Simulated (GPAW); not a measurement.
# TeAs (Fm-3m) in GPAW: single point with BLYP

Aim: the single point of TeAs with BLYP.

Everything below comes from runs of GPAW 26.7.0. Logs are shortened: lines on timing, memory, paths and dates and some standing lists are left out, and cuts for length are marked. The log counts tension as positive stress, the text compression.

### Step 1. Starting point

It takes space group Fm-3m (No. 225, cubic). The conventional cell has a = 5.935 Å, b = 5.935 Å, c = 5.935 Å, α = 90.00°, β = 90.00°, γ = 90.00°. Te (site symmetry m-3m) has 6 As at 2.97 Å as nearest neighbours. As (site symmetry m-3m) is surrounded by 6 Te at 2.97 Å.

The cell comes from a database or a generator and needn't be the stable form of this composition.

### Step 2. Single point, BLYP

run.py reads:

```python
from ase.dft.bandgap import bandgap
from ase.io import write
from ase.spacegroup import crystal
from ase.units import GPa
from gpaw import GPAW, PW, setup_paths

setup_paths.insert(0, '.')

# Te 4b
# As 4a
atoms = crystal(['Te', 'As'],
                basis=[[0.5, 0.0, 0.0],
                       [0.0, 0.0, 0.0]],
                spacegroup=225, setting=1,  # Fm-3m
                cellpar=[5.935334, 5.935334, 5.935334, 90.0, 90.0, 90.0],
                primitive_cell=True)

calc = GPAW(mode=PW(500),
            xc='BLYP',
            kpts={'size': (6, 6, 6), 'gamma': True},
            occupations={'name': 'fermi-dirac', 'width': 0.05},
            nbands=13,
            convergence={'density': 1e-05, 'energy': 1e-05},
            eigensolver={'name': 'davidson', 'niter': 2},
            maxiter=80,
            txt='gpaw.txt')
atoms.calc = calc
energy = atoms.get_potential_energy()
forces = atoms.get_forces()
stress = atoms.get_stress()
calc.write('gs.gpw')
write('result.traj', atoms)
print(f'Energy: {energy:.6f} eV')
print('Forces (eV/A):')
print(forces.round(4))
print('Stress (GPa):', (stress / GPa).round(3))
print('Fermi level:', round(calc.get_fermi_level(), 4), 'eV')
print(f'Gap: {bandgap(calc)[0]:.4f} eV, direct: {bandgap(calc, direct=True)[0]:.4f} eV')
```

Potentials or basis: PAW data sets generated in the run's folder for this functional, pw.

The run is started by

```bash
gpaw-setup -f BLYP As Te
OMP_NUM_THREADS=1 python run.py
```

gpaw.txt:

```text
__  _  _
 | _ |_)|_||  |
 |__||  | ||/\| - 26.7.0

Input parameters:
  mode=PW(ecut=500.0),
  convergence={'density': 1e-05, 'energy': 1e-05},
  eigensolver=Davidson(niter=2),
  kpts=MonkhorstPack(size=(6, 6, 6), gamma=True),
  maxiter=80,
  nbands=13,
  occupations=Occupations(name='fermi-dirac', width=0.05),
  xc=XC(name='BLYP')

Diagonalizing LCAO Hamiltonian
Converting LCAO to pw mode

                Te

       As

Atoms  # Å, Bohr magnetons
|   | symbol |        x |        y |        z |    initial magnetic moments |
|---|--------|----------|----------|----------|-----------------------------|
| 0 |     Te | 2.967667 | 2.967667 | 2.967667 | ( 0.0000,  0.0000,  0.0000) |
| 1 |     As | 0.000000 | 0.000000 | 0.000000 | ( 0.0000,  0.0000,  0.0000) |

Unit cell  # Å
| periodic |        x |        y |        z |  lengths |    angles |
|----------|----------|----------|----------|----------|-----------|
|      yes | 0.000000 | 2.967667 | 2.967667 | 4.196915 | 60.000000 |
|      yes | 2.967667 | 0.000000 | 2.967667 | 4.196915 | 60.000000 |
|      yes | 2.967667 | 2.967667 | 0.000000 | 4.196915 | 60.000000 |

Number of symmetries: 48
Symmetry operations  # r_c * U_cc + t_c -> r_c
|    | kind |            matrix            |
|----|------|------------------------------|
|  0 |  σ   |  1, 0, 0,  1, 0,-1,  1,-1, 0 |
|  1 |  C2  |  1, 0, 0,  1,-1, 0,  1, 0,-1 |
|  2 |  E   |  1, 0, 0,  0, 1, 0,  0, 0, 1 |
|  3 |  σ   |  1, 0, 0,  0, 0, 1,  0, 1, 0 |
|  4 |  C4  |  1, 0,-1,  1, 0, 0,  1,-1, 0 |
|  5 |  S6  |  1, 0,-1,  1,-1, 0,  1, 0, 0 |
|  6 |  σ   |  1, 0,-1,  0, 1,-1,  0, 0,-1 |
|  7 |  C3  |  1, 0,-1,  0, 0,-1,  0, 1,-1 |
|  8 |  S6  |  1,-1, 0,  1, 0, 0,  1, 0,-1 |
|  9 |  C4  |  1,-1, 0,  1, 0,-1,  1, 0, 0 |
| 10 |  C3  |  1,-1, 0,  0,-1, 1,  0,-1, 0 |
| 11 |  σ   |  1,-1, 0,  0,-1, 0,  0,-1, 1 |
| 12 |  σ   |  0, 1, 0,  1, 0, 0,  0, 0, 1 |
| 13 |  C4  |  0, 1, 0,  0, 1,-1, -1, 1, 0 |
| 14 |  C3  |  0, 1, 0,  0, 0, 1,  1, 0, 0 |
| 15 |  S6  |  0, 1, 0, -1, 1, 0,  0, 1,-1 |
| 16 |  C2  |  0, 1,-1,  1, 0,-1,  0, 0,-1 |
| 17 |  σ   |  0, 1,-1,  0, 1, 0, -1, 1, 0 |
| 18 |  S4  |  0, 1,-1,  0, 0,-1,  1, 0,-1 |
| 19 |  C4  |  0, 1,-1, -1, 1, 0,  0, 1, 0 |
| 20 |  C3  |  0, 0, 1,  1, 0, 0,  0, 1, 0 |
| 21 |  σ   |  0, 0, 1,  0, 1, 0,  1, 0, 0 |
| 22 |  S6  |  0, 0, 1,  0,-1, 1, -1, 0, 1 |
| 23 |  C4  |  0, 0, 1, -1, 0, 1,  0,-1, 1 |
| 24 |  S4  |  0, 0,-1,  1, 0,-1,  0, 1,-1 |
| 25 |  C3  |  0, 0,-1,  0, 1,-1,  1, 0,-1 |
| 26 |  C2  |  0, 0,-1,  0,-1, 0, -1, 0, 0 |
| 27 |  S6  |  0, 0,-1, -1, 0, 0,  0,-1, 0 |
| 28 |  S4  |  0,-1, 1,  1,-1, 0,  0,-1, 0 |
| 29 |  C4  |  0,-1, 1,  0, 0, 1, -1, 0, 1 |
| 30 |  C2  |  0,-1, 1,  0,-1, 0,  1,-1, 0 |
| 31 |  σ   |  0,-1, 1, -1, 0, 1,  0, 0, 1 |
| 32 |  C3  |  0,-1, 0,  1,-1, 0,  0,-1, 1 |
| 33 |  S6  |  0,-1, 0,  0, 0,-1, -1, 0, 0 |
| 34 |  S4  |  0,-1, 0,  0,-1, 1,  1,-1, 0 |
| 35 |  C2  |  0,-1, 0, -1, 0, 0,  0, 0,-1 |
| 36 |  C2  | -1, 1, 0,  0, 1, 0,  0, 1,-1 |
| 37 |  S6  | -1, 1, 0,  0, 1,-1,  0, 1, 0 |
| 38 |  S4  | -1, 1, 0, -1, 0, 1, -1, 0, 0 |
| 39 |  C3  | -1, 1, 0, -1, 0, 0, -1, 0, 1 |
| 40 |  S6  | -1, 0, 1,  0, 0, 1,  0,-1, 1 |
| 41 |  C2  | -1, 0, 1,  0,-1, 1,  0, 0, 1 |
| 42 |  C3  | -1, 0, 1, -1, 1, 0, -1, 0, 0 |
| 43 |  S4  | -1, 0, 1, -1, 0, 0, -1, 1, 0 |
| 44 |  C2  | -1, 0, 0,  0, 0,-1,  0,-1, 0 |
| 45 |  i   | -1, 0, 0,  0,-1, 0,  0, 0,-1 |
| 46 |  σ   | -1, 0, 0, -1, 1, 0, -1, 0, 1 |
| 47 |  C2  | -1, 0, 0, -1, 0, 1, -1, 1, 0 |

BZ-sampling:
  Number of BZ points: 216
  Number of IBZ points: 16

  Monkhorst-Pack size: [6, 6, 6]
  Monkhorst-Pack shift: [0.08333333333333333, 0.08333333333333333, 0.08333333333333333]

K-points  # in reciprocal-cell coordinates
|     |                                coordinates |     weight |
|-----|--------------------------------------------|------------|
|   0 | (  0.00000000,   0.00000000,   0.00000000) | 0.00462963 |
|   1 | (  0.16666667,   0.16666667,   0.00000000) | 0.02777778 |
|   2 | (  0.16666667,   0.16666667,   0.16666667) | 0.03703704 |
|   3 | (  0.33333333,   0.16666667,   0.16666667) | 0.05555556 |
|   4 | (  0.33333333,   0.33333333,  -0.33333333) | 0.05555556 |
|   5 | (  0.33333333,   0.33333333,   0.00000000) | 0.02777778 |
|   6 | (  0.33333333,   0.33333333,   0.16666667) | 0.11111111 |
|   7 | (  0.33333333,   0.33333333,   0.33333333) | 0.03703704 |
|   8 | (  0.50000000,   0.33333333,  -0.33333333) | 0.11111111 |
|   9 | (  0.50000000,   0.33333333,  -0.16666667) | 0.05555556 |
| ... |                                            |            |
|  15 | (  0.50000000,   0.50000000,   0.50000000) | 0.01851852 |

Plane wave coefficients: 1363
Cutoff: 500.0 eV

Spin-components: 1 (collinear spins)
Bands:           13
Projectors:      10
Spin-degeneracy: 2
Datatype:        complex128

Density:
  Valence electrons: 11.0
  Components: 1
  Grid points: [24 24 24]
  Charge: 0.0  # |e|

Potential:
  Grid points: [24 24 24]

species:
  Te:
    name:    Tellurium
    Z:       52.0
    valence: 6
    core:    46
    charge:  0.0  # [|e|]
    compensation charges:
      type: gauss
      rc: 0.36  # [Å]
      lmax: 2
    cutoffs:
      filter: 2.09  # [Å]
      core: 3.17  # [Å]
    projectors
    | kind |    occ | energy [eV] | rcut [Å] |
    |------|--------|-------------|----------|
    |   5s |  2.000 |     -14.974 |    1.180 |
    |   5p |  4.000 |      -5.797 |    1.196 |
    |    s |        |      12.238 |    1.180 |
    |    p |        |      21.414 |    1.196 |
    |    d |        |       0.000 |    1.238 |

    Using partial waves for Te as LCAO basis

  As:
    name:    Arsenic
    Z:       33.0
    valence: 5
    core:    28
    charge:  0.0  # [|e|]
    compensation charges:
      type: gauss
      rc: 0.33  # [Å]
      lmax: 2
    cutoffs:
      filter: 1.87  # [Å]
      core: 2.96  # [Å]
    projectors
    | kind |    occ | energy [eV] | rcut [Å] |
    |------|--------|-------------|----------|
    |   4s |  2.000 |     -14.406 |    1.058 |
    |   4p |  3.000 |      -5.067 |    1.058 |
    |    s |        |      12.806 |    1.058 |
    |    p |        |      22.145 |    1.058 |
    |    d |        |       0.000 |    1.058 |

    Using partial waves for As as LCAO basis

Reference energy: -246322.763057  # eV

eigensolver:
  Davidson
  Converge bands: occupied
  niter=2

density mixing:
  MSR1-Mixer
  Pratt-step length: 0.05
  Maximum mixing coefficient: 0.75
  Old densities: 10
  SVD Regularization: 0.005
  Good broyden scale: 1.0
  Trust region scale: 1.0
  Backstep threshold: 4.0
  History deletion threshold: 6.0
  Fourier metric: weight=20.0, sigma=0.015

occupation numbers:
  Fermi-Dirac:
    width: 0.0500  # eV

poisson solver:
  ecut: 4000.0  # eV

xc functional:
  name: BLYP with 2 nearest neighbor stencil

convergence criteria:
- Maximum integral of absolute [dens]ity change: 1e-05 electrons / valence electron
- Maximum [total energy] change in last 3 cyles: 1e-05 eV / valence electron
- Maximum integral of absolute [eigenst]ate change: 4e-08 eV^2 / valence electron
maximum number of iterations: 80

SCF iterations
|iter     | |      energy | eigst |  dens |
|---------|-|-------------|-------|-------|
|iter:   1| |   -6.213797 | -0.45 |       |
|iter:   2| |   -6.215209 | -2.36 | -1.30 |
|iter:   3| |   -6.217208 | -3.21 | -1.33 |
|iter:   4| |   -6.217895 | -4.26 | -1.97 |
|iter:   5| |   -6.218027 | -5.19 | -2.69 |
|iter:   6| |   -6.218033 | -6.39 | -3.33 |
|iter:   7| |   -6.218034c| -7.58c| -3.93 |
|iter:   8| |   -6.218034c| -8.56c| -4.47 |
|iter:   9| |   -6.218034c|-10.03c| -5.33c|

Converged in 9 steps
Energy contributions relative to reference atoms: (reference = -246322.763057)

Energy contributions:
  Kinetic:          18.015919
  Coulomb:         -17.209174
  Zero:              0.123431
  External:          0.000000
  Xc:               -7.145396
  Entropy:          -0.005629
  Spinorbit:         0.000000
  ----------------------------
  Free energy:      -6.220848
  Extrapolated:     -6.218034

dipole moment: (-19.849776, -19.849776, -19.849776)  # |e|*Ang

Fermi level: 7.263
Eigenvalues  # (at kpt = [0.000, 0.000, 0.000])
| band index |      eig [eV] | occ [0-2] |
|------------|---------------|-----------|
|          0 |        -6.892 |     2.000 |
|          1 |         0.087 |     2.000 |
|          2 |         4.727 |     2.000 |
|          3 |         4.727 |     2.000 |
|          4 |         4.727 |     2.000 |
|          5 |         9.581 |     0.000 |
|          6 |         9.581 |     0.000 |
|          7 |         9.581 |     0.000 |
|          8 |        12.610 |     0.000 |
|          9 |        12.610 |     0.000 |
|         10 |        12.610 |     0.000 |
|         11 |        14.619 |     0.000 |
|         12 |        15.618 |     0.000 |

No gap
No difference between direct/indirect transitions

Forces  # eV/Ang
|        x |        y |        z |
|----------|----------|----------|
| -0.00000 | -0.00000 |  0.00000 |  # Te   0
|  0.00000 |  0.00000 | -0.00000 |  # As   1

Stress tensor  # eV/Ang^3
|         x |         y |         z |
|-----------|-----------|-----------|
| -0.025865 | -0.000000 | -0.000000 |
| -0.000000 | -0.025865 | -0.000000 |
| -0.000000 | -0.000000 | -0.025865 |

# Writing to gs.gpw (mode='')
```

Wall time 9.8 s (1 thread of Arm Neoverse V1, shared host); peak memory 0.14 GiB.

What came out:

```
Free energy            : -6.2208 eV
Pressure               : 4.1 GPa
Band gap on the k mesh : none (metal or under the smearing width)
```

Levels at points of the mesh, in eV from the Fermi level:
| k point | band 3 | band 4 | band 5 | band 6 | band 7 | band 8 |
| --- | --- | --- | --- | --- | --- | --- |
| (0.00, 0.00, 0.00) | -2.54 | -2.54 | -2.54 | 2.32 | 2.32 | 2.32 |
| (0.50, 0.50, 0.00) | -6.25 | -4.31 | -4.31 | 2.64 | 3.99 | 3.99 |
| (0.50, 0.50, 0.50) | -1.63 | -1.63 | -1.21 | -1.14 | -1.14 | -0.43 |

Caveat: the cutoff is short for stress and forces, so pressures can be off by a GPa or more. Spin-orbit coupling is left out, which matters for the levels of Te.
